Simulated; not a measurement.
**GePH (singlet): one geometry, many settings at a displaced geometry (v2)**

What do other methods and options give for GePH (singlet) at this geometry, and how long do they take?

Computed with an electronic-structure code, Gaussian basis. Level: the settings change from run to run.

12 further runs of the same task are left out: 1 for a known fault of the program, 2 that didn't finish, 9 set aside as unsound or not needed. Runs told in other sessions of the task aren't counted.

## Step 1: What is computed

The geometry is a PBE0/def2-TZVP stationary point (not a proven minimum) with its atoms shifted at random (size 0.100 Å). No spin-orbit coupling is included. The filled d shell of Ge may be among the frozen orbitals whatever the setting's name suggests.

3 atoms, charge 0, spin multiplicity 1.

Atoms are counted from 1 here; the program's logs count them from 0.

Bond lengths: Ge1–P2 2.121 Å, P2–H3 1.441 Å. Angles: Ge1–P2–H3 66.3°.

## Step 2: BCCD(T) on RHF/def2-SVPD

File in.yaml:

```yaml
crystal:
  periodic: [false, false, false]
  atoms:
    - {symbol: Ge, position_ang: [0.049662, 0.000955, 0.641122]}
    - {symbol: P, position_ang: [-0.115212, -0.044131, -1.473398]}
    - {symbol: H, position_ang: [-0.038592, 1.287343, -0.927056]}
basis:
  gaussian: {orbitals: def2-SVPD, fitting: {mean_field: def2-universal-jkfit}}
magnetization: {spin_polarized: false}
correlation: {method: bccd_t, electrons: valence}
scf: {omitted_lower_state_checks: [cluster_reference]}
```

On the command line:

```bash
$ dft run in.yaml --threads 1 --pin off --events-out ev --progress --plain --max-ram 2393MiB
```

The program printed:

```text
Functional definition: HF
  name "HF"
  cite "Fock, Z. Phys. 61, 126 (1930) doi:10.1007/BF01340294"
  parent pbe
  exchange = exact_x
  correlation = 0
these checks for a lower state are left out or cut short: cluster_reference
412 factors; integrals over basis functions are off by at most 3.5e-1 eV
mean field evaluation 1: about -65749.5422 eV, gradient 1.3e1 eV
mean field evaluation 2: about -65750.1291 eV, gradient 9.1e0 eV
mean field evaluation 4: about -65750.4331 eV, gradient 7.3e-1 eV
mean field evaluation 8: about -65750.4368 eV, gradient 1.1e-6 eV
mean field -65750.43677309 eV, -2416.2839841641 hartree, gradient 1.1e-6 eV, S^2 0.000000; 0 other end points of the search recorded, 0 dependent functions left out; unrestricted orbitals would lower it
14 core orbitals not correlated: weight in the atoms' cores, before any rotation towards them, 1.000 or more for the frozen orbitals, at most 0.000 for the correlated occupied ones
reference -65750.43677309 eV, -2416.2839841641 hartree; 10, 10 occupied and 46, 46 virtual orbitals, 412 factors
second order -9.16823268 eV of doubles, -0.00000000 eV of singles
cycle   1  -9.15028182 eV  change    1.8e-2 eV  update   9.4e-2
cycle   2  -9.50140876 eV  change   -3.5e-1 eV  update   3.3e-2
cycle   3  -9.54713229 eV  change   -4.6e-2 eV  update   1.7e-2
cycle   4  -9.53622560 eV  change    1.1e-2 eV  update   5.4e-3
cycle   5  -9.53704447 eV  change   -8.2e-4 eV  update   2.9e-3
cycle   6  -9.53643291 eV  change    6.1e-4 eV  update   1.1e-3
cycle   7  -9.53644008 eV  change   -7.2e-6 eV  update   5.4e-4
cycle   8  -9.53636875 eV  change    7.1e-5 eV  update   2.0e-4
cycle   9  -9.53651128 eV  change   -1.4e-4 eV  update   8.1e-5
cycle  10  -9.53643795 eV  change    7.3e-5 eV  update   3.8e-5
cycle  11  -9.53646045 eV  change   -2.3e-5 eV  update   1.6e-5
perturbative correction -0.48259336 eV, -0.0177349789 hartree
Total energy: -65760.45582689 eV, -2416.6521776005 hartree
Checks for a lower state left out: cluster_reference
```

It took 1.6 s on 1 thread of Arm Neoverse V1, shared host.

From the report: correlation -10.0191 eV; largest double amplitude 0.12.

## Step 3: NEVPT4(SD)(10,5)/STO-3G

File in.yaml:

```yaml
crystal:
  periodic: [false, false, false]
  atoms:
    - {symbol: Ge, position_ang: [0.049662, 0.000955, 0.641122]}
    - {symbol: P, position_ang: [-0.115212, -0.044131, -1.473398]}
    - {symbol: H, position_ang: [-0.038592, 1.287343, -0.927056]}
basis:
  gaussian: {orbitals: STO-3G}
correlation: {method: fic_nevpt4_sd, electrons: outside_noble_gas, active_space: {window: {electrons: 10, orbitals: 5}}}
```

The command is unchanged.

The program printed:

```text
Functional definition: HF
  name "HF"
  cite "Fock, Z. Phys. 61, 126 (1930) doi:10.1007/BF01340294"
  parent pbe
  exchange = exact_x
  correlation = 0
283 factors; integrals over basis functions are off by at most 1.7e-5 eV
mean field evaluation 1: about -65011.1346 eV, gradient 1.2e1 eV
mean field evaluation 2: about -65011.1490 eV, gradient 1.2e1 eV
mean field evaluation 4: about -65011.8228 eV, gradient 9.1e-1 eV
mean field evaluation 8: about -65011.8296 eV, gradient 6.4e-3 eV
mean field evaluation 16: about -65011.8296 eV, gradient 3.2e-3 eV
mean field -65011.82956750 eV, -2389.1406700047 hartree, gradient 6.7e-6 eV, S^2 0.000000; 1 other end points of the search recorded, 0 dependent functions left out; unrestricted orbitals would lower it
reference -65011.82956750 eV, -2389.1406700047 hartree; 24, 24 occupied and 4, 4 virtual orbitals, 283 factors
state -65011.82956750 eV, -2389.1406700047 hartree
state -65011.82956750 eV, -2389.1406700047 hartree; corrected -65014.68613090 eV, -2389.2456467735 hartree
Total energy: -65014.68613090 eV, -2389.2456467735 hartree
```

Run time: 0.6 s. Hardware: 1 thread of Arm Neoverse V1, shared host.

From the report: 1 determinant; active occupations 2.00, 2.00, 2.00, 2.00, 2.00.

## Step 4: CISD/STO-3G

in.yaml, as its differences from that of step 3:

```diff
@@ -8,2 +8,2 @@
   gaussian: {orbitals: STO-3G}
-correlation: {method: fic_nevpt4_sd, electrons: outside_noble_gas, active_space: {window: {electrons: 10, orbitals: 5}}}
+correlation: {active_space: {ras: {orbitals: [5, 0, 4], electrons: 10, max_holes: 2, max_particles: 2}, fixed_orbitals: true}}
```

Launched as before.

The program printed:

```text
Functional definition: HF
  name "HF"
  cite "Fock, Z. Phys. 61, 126 (1930) doi:10.1007/BF01340294"
  parent pbe
  exchange = exact_x
  correlation = 0
283 factors; integrals over basis functions are off by at most 1.7e-5 eV
mean field evaluation 1: about -65011.1346 eV, gradient 1.2e1 eV
mean field evaluation 2: about -65011.1490 eV, gradient 1.2e1 eV
mean field evaluation 4: about -65011.8228 eV, gradient 9.1e-1 eV
mean field evaluation 8: about -65011.8296 eV, gradient 6.4e-3 eV
mean field evaluation 16: about -65011.8296 eV, gradient 3.2e-3 eV
mean field -65011.82956750 eV, -2389.1406700047 hartree, gradient 6.7e-6 eV, S^2 0.000000; 1 other end points of the search recorded, 0 dependent functions left out
reference -65011.82956750 eV, -2389.1406700047 hartree; 24, 24 occupied and 4, 4 virtual orbitals, 283 factors
state -65014.37708008 eV, -2389.2342893652 hartree
Total energy: -65014.37708008 eV, -2389.2342893652 hartree
```

Run time: 0.24 s. Hardware: 1 thread of Arm Neoverse V1, shared host.

From the report: 305 determinants.

## Step 5: CCSD(T) on UHF/cc-pVDZ

File in.yaml:

```yaml
crystal:
  periodic: [false, false, false]
  atoms:
    - {symbol: Ge, position_ang: [0.049662, 0.000955, 0.641122]}
    - {symbol: P, position_ang: [-0.115212, -0.044131, -1.473398]}
    - {symbol: H, position_ang: [-0.038592, 1.287343, -0.927056]}
basis:
  gaussian: {orbitals: cc-pVDZ}
magnetization: {spin_polarized: true, initial_magnetization: 0}
correlation: {method: ccsd_t, electrons: all, diis_vectors: 2}
scf: {omitted_lower_state_checks: [cluster_reference]}
```

Launched as before.

The program printed:

```text
Functional definition: HF
  name "HF"
  cite "Fock, Z. Phys. 61, 126 (1930) doi:10.1007/BF01340294"
  parent pbe
  exchange = exact_x
  correlation = 0
these checks for a lower state are left out or cut short: cluster_reference
566 factors; integrals over basis functions are off by at most 1.0e-3 eV
mean field evaluation 1: about -65758.6786 eV, gradient 9.8e0 eV
mean field evaluation 2: about -65758.6837 eV, gradient 9.8e0 eV
mean field evaluation 4: about -65759.6111 eV, gradient 1.1e0 eV
mean field evaluation 8: about -65759.6342 eV, gradient 3.5e-3 eV
mean field evaluation 16: about -65759.6665 eV, gradient 7.6e-4 eV
mean field evaluation 32: about -65759.3299 eV, gradient 4.2e0 eV
mean field -65759.66647042 eV, -2416.6231692851 hartree, gradient 6.5e-6 eV, S^2 0.255167; 8 other end points of the search recorded, 0 dependent functions left out
reference -65759.66647042 eV, -2416.6231692851 hartree; 24, 24 occupied and 26, 26 virtual orbitals, 566 factors
second order -5.89163578 eV of doubles, -0.00000000 eV of singles
cycle   1  -6.32551113 eV  change   -4.3e-1 eV  update   1.0e-1
cycle   2  -6.66076922 eV  change   -3.4e-1 eV  update   4.9e-2
cycle   3  -6.75792684 eV  change   -9.7e-2 eV  update   3.6e-2
cycle   4  -6.80889413 eV  change   -5.1e-2 eV  update   2.3e-2
cycle   5  -6.82510994 eV  change   -1.6e-2 eV  update   1.2e-2
cycle   6  -6.82333899 eV  change    1.8e-3 eV  update   4.1e-3
cycle   7  -6.82001464 eV  change    3.3e-3 eV  update   2.0e-3
cycle   8  -6.81903877 eV  change    9.8e-4 eV  update   9.8e-4
cycle   9  -6.81833722 eV  change    7.0e-4 eV  update   5.7e-4
cycle  10  -6.81734002 eV  change    1.0e-3 eV  update   3.9e-4
cycle  11  -6.81707315 eV  change    2.7e-4 eV  update   1.5e-4
cycle  12  -6.81687347 eV  change    2.0e-4 eV  update   9.9e-5
cycle  13  -6.81677297 eV  change    1.0e-4 eV  update   5.2e-5
cycle  14  -6.81679459 eV  change   -2.2e-5 eV  update   2.5e-5
perturbative correction -0.33497555 eV, -0.0123101246 hartree
Total energy: -65766.81824057 eV, -2416.8859919904 hartree
Checks for a lower state left out: cluster_reference
```

Wall time 10 s (1 thread of Arm Neoverse V1, shared host).

From the report: ⟨S²⟩ of the determinant 0.255 (pure singlet: 0.00); correlation -7.1518 eV; T1 0.029; largest double amplitude 0.14.

## Step 6: BCCD(T) on RHF/cc-pVTZ

File in.yaml:

```yaml
crystal:
  periodic: [false, false, false]
  atoms:
    - {symbol: Ge, position_ang: [0.049662, 0.000955, 0.641122]}
    - {symbol: P, position_ang: [-0.115212, -0.044131, -1.473398]}
    - {symbol: H, position_ang: [-0.038592, 1.287343, -0.927056]}
basis:
  gaussian: {orbitals: cc-pVTZ}
magnetization: {spin_polarized: false}
correlation: {method: bccd_t, electrons: outside_noble_gas, diis_vectors: 2}
scf: {lower_state_search: off}
```

Same command.

The program printed:

```text
Functional definition: HF
  name "HF"
  cite "Fock, Z. Phys. 61, 126 (1930) doi:10.1007/BF01340294"
  parent pbe
  exchange = exact_x
  correlation = 0
these checks for a lower state are left out or cut short: stability, starts, cluster_reference, orbital_swaps, neighbouring_geometries, increment
560 factors; integrals over basis functions are off by at most 1.2e-3 eV
mean field evaluation 1: about -65760.7963 eV, gradient 1.4e1 eV
mean field evaluation 2: about -65760.9295 eV, gradient 1.5e1 eV
mean field evaluation 4: about -65761.9129 eV, gradient 1.9e0 eV
mean field evaluation 8: about -65761.9408 eV, gradient 2.3e-1 eV
mean field evaluation 16: about -65761.9417 eV, gradient 2.7e-6 eV
mean field -65761.94165794 eV, -2416.7067808841 hartree, gradient 2.7e-6 eV, S^2 0.000000; 0 other end points of the search recorded, 0 dependent functions left out
19 core orbitals not correlated: weight in the atoms' cores, before any rotation towards them, 1.000 or more for the frozen orbitals, at most 0.000 for the correlated occupied ones
reference -65761.94165794 eV, -2416.7067808841 hartree; 5, 5 occupied and 67, 67 virtual orbitals, 560 factors
second order -6.52711217 eV of doubles, -0.00000000 eV of singles
cycle   1  -6.90915035 eV  change   -3.8e-1 eV  update   8.3e-2
cycle   2  -7.13532720 eV  change   -2.3e-1 eV  update   2.8e-2
cycle   3  -7.18073009 eV  change   -4.5e-2 eV  update   1.6e-2
cycle   4  -7.17617350 eV  change    4.6e-3 eV  update   5.3e-3
cycle   5  -7.17869022 eV  change   -2.5e-3 eV  update   2.8e-3
cycle   6  -7.17556112 eV  change    3.1e-3 eV  update   1.4e-3
cycle   7  -7.17533163 eV  change    2.3e-4 eV  update   6.9e-4
cycle   8  -7.17456365 eV  change    7.7e-4 eV  update   3.9e-4
cycle   9  -7.17458694 eV  change   -2.3e-5 eV  update   1.9e-4
cycle  10  -7.17455526 eV  change    3.2e-5 eV  update   1.0e-4
cycle  11  -7.17455293 eV  change    2.3e-6 eV  update   6.5e-5
cycle  12  -7.17456742 eV  change   -1.4e-5 eV  update   3.6e-5
cycle  13  -7.17456655 eV  change    8.7e-7 eV  update   2.4e-5
cycle  14  -7.17456998 eV  change   -3.4e-6 eV  update   1.4e-5
cycle  15  -7.17457041 eV  change   -4.4e-7 eV  update   9.5e-6
perturbative correction -0.45586201 eV, -0.0167526199 hartree
Total energy: -65769.57209036 eV, -2416.9871941036 hartree
Checks for a lower state left out: stability, starts, cluster_reference, orbital_swaps, neighbouring_geometries, increment
```

Wall time 2.1 s (1 thread of Arm Neoverse V1, shared host).

From the report: correlation -7.6304 eV; largest double amplitude 0.11.

(Continued in part 2 of 2.)
